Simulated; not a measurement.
# CuCH2 (doublet): the correlation ladder at distance Cu1–C2 = 1.844 Å, def2-SVP, part 2 of 2

Gaussian basis; def2-SVP, core rule «outside noble gas», up to 10 orbitals frozen. Earlier steps stand in the parts before.

## 8. CASSCF and MRCISD+Q, 3 electrons in 3 orbitals

The input, in.yaml:

```yaml
crystal:
  periodic: [false, false, false]
  atoms:
    - {symbol: Cu, position_ang: [0.000000, 0.000000, 0.348595]}
    - {symbol: C, position_ang: [0.000000, 0.000000, -1.495609]}
    - {symbol: H, position_ang: [0.000000, 0.918804, -2.077761]}
    - {symbol: H, position_ang: [0.000000, -0.918804, -2.077761]}
basis:
  gaussian: {orbitals: def2-SVP}
magnetization: {spin_polarized: false, initial_magnetization: 1}
correlation: {method: fic_mrcisd_q, electrons: outside_noble_gas, active_space: {window: {electrons: 3, orbitals: 3}}}
```

Launch:

```
dft run in.yaml --threads 2 --pin off --events-out ev --progress --plain --max-ram 15360MiB --backend cuda --devices 0, --max-vram 18GiB
```

Log (excerpt; [...] marks lines left out):

```text
Functional definition: HF
  name "HF"
  cite "Fock, Z. Phys. 61, 126 (1930) doi:10.1007/BF01340294"
  parent pbe
[...]
600 factors; integrals over basis functions are off by at most 8.8e-4 eV
[...]
mean field -45650.12743903 eV, -1677.6112406165 hartree, gradient 1.1e-6 eV, S^2 0.750000; 12 other end points of the search recorded, 0 dependent functions left out
reference -45650.12743903 eV, -1677.6112406165 hartree; 19, 18 occupied and 36, 37 virtual orbitals, 600 factors
state -45650.56216817 eV, -1677.6272166178 hartree
contracted CI cycle   1: correlation 0.00000000 eV, 0.0000000000 hartree, residual 4.26e1 eV
contracted CI cycle   2: correlation -9.63124125 eV, -0.3539415878 hartree, residual 7.50e0 eV
contracted CI cycle   3: correlation -10.06531974 eV, -0.3698936778 hartree, residual 1.71e0 eV
[...]
contracted CI cycle   4: correlation -8.90603206 eV, -0.3272906414 hartree, residual 3.01e-1 eV
contracted CI cycle   5: correlation -8.90767833 eV, -0.3273511409 hartree, residual 1.32e-1 eV
contracted CI cycle   6: correlation -8.90800067 eV, -0.3273629865 hartree, residual 6.14e-2 eV
contracted CI cycle   7: correlation -8.90807102 eV, -0.3273655717 hartree, residual 2.68e-2 eV
contracted CI cycle   8: correlation -8.90808412 eV, -0.3273660534 hartree, residual 1.18e-2 eV
contracted CI cycle   9: correlation -8.90808666 eV, -0.3273661465 hartree, residual 5.12e-3 eV
contracted CI cycle  10: correlation -8.90808715 eV, -0.3273661648 hartree, residual 2.53e-3 eV
contracted CI cycle  11: correlation -8.90808728 eV, -0.3273661694 hartree, residual 1.23e-3 eV
state -45649.66761823 eV, -1677.5943425138 hartree; corrected -45659.37813984 eV, -1677.9511976011 hartree
state -45650.56216817 eV, -1677.6272166178 hartree; corrected -45661.61806237 eV, -1678.0335132359 hartree
Total energy: -45661.61806237 eV, -1678.0335132359 hartree
```

Run time: 6.5 s. Hardware: 1 × H100 (card shared with other runs) with 2 threads of AMD EPYC 7R13, shared host; peak host memory 0.81 GiB.

From the report: 5 determinants; active occupations 1.97, 1.00, 0.03.

## 9. CASSCF and NEVPT2, 3 electrons in 3 orbitals

Edit in.yaml of step 8 so:

```diff
@@ -10,2 +10,2 @@
 magnetization: {spin_polarized: false, initial_magnetization: 1}
-correlation: {method: fic_mrcisd_q, electrons: outside_noble_gas, active_space: {window: {electrons: 3, orbitals: 3}}}
+correlation: {method: sc_nevpt2, electrons: outside_noble_gas, active_space: {window: {electrons: 3, orbitals: 3}}}
```

Launch:

```
dft run in.yaml --threads 1 --pin off --events-out ev --progress --plain --max-ram 2560MiB --backend cpu
```

Log (excerpt; [...] marks lines left out):

```text
Functional definition: HF
  name "HF"
  cite "Fock, Z. Phys. 61, 126 (1930) doi:10.1007/BF01340294"
  parent pbe
[...]
600 factors; integrals over basis functions are off by at most 8.8e-4 eV
[...]
mean field -45650.12743903 eV, -1677.6112406165 hartree, gradient 1.1e-6 eV, S^2 0.750000; 12 other end points of the search recorded, 0 dependent functions left out
reference -45650.12743903 eV, -1677.6112406165 hartree; 19, 18 occupied and 36, 37 virtual orbitals, 600 factors
state -45650.56216817 eV, -1677.6272166178 hartree
state -45650.56216817 eV, -1677.6272166178 hartree; corrected -45662.06750310 eV, -1678.0500298779 hartree
state -45649.66761823 eV, -1677.5943425138 hartree
state -45649.66761823 eV, -1677.5943425138 hartree; corrected -45659.08419305 eV, -1677.9403952556 hartree
state -45650.56216817 eV, -1677.6272166178 hartree; corrected -45662.06750310 eV, -1678.0500298779 hartree
Total energy: -45662.06750310 eV, -1678.0500298779 hartree
```

Run time: 6 s. Hardware: 1 thread of AMD EPYC 7R13, shared host.

From the report: 5 determinants; active occupations 1.97, 1.00, 0.03.

## 10. CASSCF and MRCISD+Q, 17 electrons in 12 orbitals

Edit in.yaml of step 9 so:

```diff
@@ -10,2 +10,2 @@
 magnetization: {spin_polarized: false, initial_magnetization: 1}
-correlation: {method: sc_nevpt2, electrons: outside_noble_gas, active_space: {window: {electrons: 3, orbitals: 3}}}
+correlation: {method: fic_mrcisd_q, electrons: outside_noble_gas, active_space: {window: {electrons: 17, orbitals: 12}, shells: [{species: C, l: s, shell: 2}, {species: C, l: p, shell: 2}, {species: Cu, l: s, shell: 4}, {species: Cu, l: d, shell: 3}, {species: H, l: s, shell: 1}]}}
```

Launch:

```
dft run in.yaml --threads 2 --pin off --events-out ev --progress --plain --max-ram 15360MiB --backend cuda --devices 0, --max-vram 18GiB
```

Log (excerpt; [...] marks lines left out):

```text
Functional definition: HF
  name "HF"
  cite "Fock, Z. Phys. 61, 126 (1930) doi:10.1007/BF01340294"
  parent pbe
[...]
1033 factors; integrals over basis functions are off by at most 2.5e-7 eV
[...]
mean field -45650.12763445 eV, -1677.6112477982 hartree, gradient 2.7e-6 eV, S^2 0.750000; 11 other end points of the search recorded, 0 dependent functions left out
reference -45650.12763445 eV, -1677.6112477982 hartree; 19, 18 occupied and 36, 37 virtual orbitals, 1033 factors
state -45651.89389571 eV, -1677.6761567024 hartree
contracted CI cycle   1: correlation 0.00000000 eV, 0.0000000000 hartree, residual 4.14e1 eV
contracted CI cycle   2: correlation -8.77626668 eV, -0.3225218516 hartree, residual 5.97e0 eV
contracted CI cycle   3: correlation -9.08956645 eV, -0.3340354057 hartree, residual 1.37e0 eV
contracted CI cycle   4: correlation -9.10565403 eV, -0.3346266138 hartree, residual 2.45e-1 eV
contracted CI cycle   5: correlation -9.10642587 eV, -0.3346549781 hartree, residual 7.55e-2 eV
contracted CI cycle   6: correlation -9.10649208 eV, -0.3346574113 hartree, residual 2.07e-2 eV
contracted CI cycle   7: correlation -9.10649732 eV, -0.3346576039 hartree, residual 6.69e-3 eV
contracted CI cycle   8: correlation -9.10649784 eV, -0.3346576229 hartree, residual 1.87e-3 eV
contracted CI cycle   9: correlation -9.10649788 eV, -0.3346576245 hartree, residual 5.64e-4 eV
state -45651.89389571 eV, -1677.6761567024 hartree; corrected -45661.70782414 eV, -1678.0368119198 hartree
Total energy: -45661.70782414 eV, -1678.0368119198 hartree
Checks for a lower state left out: starts, orbital_swaps
```

It took 18 s on 1 × H100 (card shared with other runs) with 2 threads of AMD EPYC 7R13, shared host; peak host memory 1.2 GiB.

From the report: 27,302 determinants; active occupations 2.00, 2.00, 2.00, 2.00, 1.99, 1.98, 1.98, 1.96, 1.00, 0.04, 0.02, 0.02.

## 11. CASSCF and NEVPT2, 17 electrons in 12 orbitals

The input, in.yaml:

```yaml
crystal:
  periodic: [false, false, false]
  atoms:
    - {symbol: Cu, position_ang: [0.000000, 0.000000, 0.348595]}
    - {symbol: C, position_ang: [0.000000, 0.000000, -1.495609]}
    - {symbol: H, position_ang: [0.000000, 0.918804, -2.077761]}
    - {symbol: H, position_ang: [0.000000, -0.918804, -2.077761]}
basis:
  gaussian: {orbitals: def2-SVP}
magnetization: {spin_polarized: false, initial_magnetization: 1}
correlation: {method: sc_nevpt2, electrons: outside_noble_gas, active_space: {window: {electrons: 17, orbitals: 12}, shells: [{species: C, l: s, shell: 2}, {species: C, l: p, shell: 2}, {species: Cu, l: s, shell: 4}, {species: Cu, l: d, shell: 3}, {species: H, l: s, shell: 1}]}}
```

Launched as before.

Log (excerpt; [...] marks lines left out):

```text
Functional definition: HF
  name "HF"
  cite "Fock, Z. Phys. 61, 126 (1930) doi:10.1007/BF01340294"
  parent pbe
[...]
1033 factors; integrals over basis functions are off by at most 2.5e-7 eV
[...]
mean field -45650.12763445 eV, -1677.6112477982 hartree, gradient 2.7e-6 eV, S^2 0.750000; 11 other end points of the search recorded, 0 dependent functions left out
reference -45650.12763445 eV, -1677.6112477982 hartree; 19, 18 occupied and 36, 37 virtual orbitals, 1033 factors
state -45651.89389571 eV, -1677.6761567024 hartree
state -45651.89389571 eV, -1677.6761567024 hartree; corrected -45661.14638882 eV, -1678.0161795525 hartree
Total energy: -45661.14638882 eV, -1678.0161795525 hartree
Checks for a lower state left out: starts, orbital_swaps
```

Run time: 17 s. Hardware: 1 × H100 (card shared with other runs) with 2 threads of AMD EPYC 7R13, shared host; peak host memory 0.79 GiB.

From the report: 27,302 determinants; active occupations 2.00, 2.00, 2.00, 2.00, 1.99, 1.98, 1.98, 1.96, 1.00, 0.04, 0.02, 0.02.

## 12. Natural occupations

Natural occupations of the CASSCF valence state about the gap (report; correlated orbitals 5 to 12): 1.992, 1.982, 1.976, 1.964, 1.003, 0.043, 0.022, 0.022. The count of effectively unpaired electrons, Σ n²(2 − n)², is 1.02; a single determinant of this spin has 1.

## 13. Misses and costs

No level here is safe as a reference; RCCSDT(Q) serves as a yardstick only. Rows without a time are mean-field rows or come out of runs for another level: lower rungs of the coupled-cluster runs, CASSCF and MRCISD of the multireference runs, or the Hartree-Fock search.

Differences are taken before rounding.

| method | energy from the lowest ROHF (kcal/mol) | from RCCSDT(Q) (kcal/mol) | time |
| --- | --- | --- | --- |
| ROHF | 0.00 | +273.58 |  |
| UHF | -2.75 | +270.83 |  |
| RMP2 | -275.40 | -1.82 |  |
| UMP2 | -275.40 | -1.82 |  |
| CISD | -240.19 | +33.38 | 18 s |
| RCCSD | -263.81 | +9.77 |  |
| UCCSD | -263.82 | +9.75 |  |
| RCCSD(T) | -275.01 | -1.43 | 14 s |
| UCCSD(T) | -275.01 | -1.43 | 44 s |
| RCCSDT | -275.59 | -2.02 |  |
| UCCSDT | -275.60 | -2.02 |  |
| RCCSDT(Q) | -273.58 | 0 | 27 s (GPU) |
| UCCSDT(Q) | -274.42 | -0.85 | 38 s (GPU) |
| CASSCF pair | -10.03 | +263.55 |  |
| NEVPT2 pair | -275.34 | -1.77 | 6 s |
| MRCISD pair | -243.14 | +30.44 |  |
| MRCISD+Q pair | -264.98 | +8.60 | 6.5 s (GPU) |
| CASSCF valence | -40.74 | +232.84 |  |
| NEVPT2 valence | -254.10 | +19.47 | 17 s (GPU) |
| MRCISD valence | -250.74 | +22.84 |  |
| MRCISD+Q valence | -267.05 | +6.53 | 18 s (GPU) |

Some runs used a GPU and others CPU threads alone; cost is compared among the CPU runs only.

Among the levels timed on like hardware, those that no quicker one beats, quickest first: NEVPT2 pair (6 s, -1.77 kcal/mol); RCCSD(T) (14 s, -1.43 kcal/mol).

## 14. Outcome

The summary covers parts 1 to 2.

| quantity | value |
| --- | --- |
| RCCSDT(Q) from the ROHF energy | -11.8634 eV |
| RMP2 from RCCSDT(Q) | -1.82 kcal/mol |
| UMP2 from RCCSDT(Q) | -1.82 kcal/mol |
| RCCSD from RCCSDT(Q) | +9.77 kcal/mol |
| RCCSD(T) from RCCSDT(Q) | -1.43 kcal/mol |
| UCCSD(T) from RCCSDT(Q) | -1.43 kcal/mol |
| UCCSDT(Q) from RCCSDT(Q) | -0.85 kcal/mol |
| NEVPT2 pair from RCCSDT(Q) | -1.77 kcal/mol |
| MRCISD+Q pair from RCCSDT(Q) | +8.60 kcal/mol |
| NEVPT2 valence from RCCSDT(Q) | +19.47 kcal/mol |
| T1 diagnostic | 0.040 |
| effectively unpaired electrons | 1.02 |

What this shows: RCCSD(T) misses by -1.43 kcal/mol, 0.5 % of the correlation energy. The occupations are near whole numbers, but T1 = 0.040 shows that the orbitals relax strongly.

With open shells the CI space here admits some higher excitations, so it is larger than plain CISD.
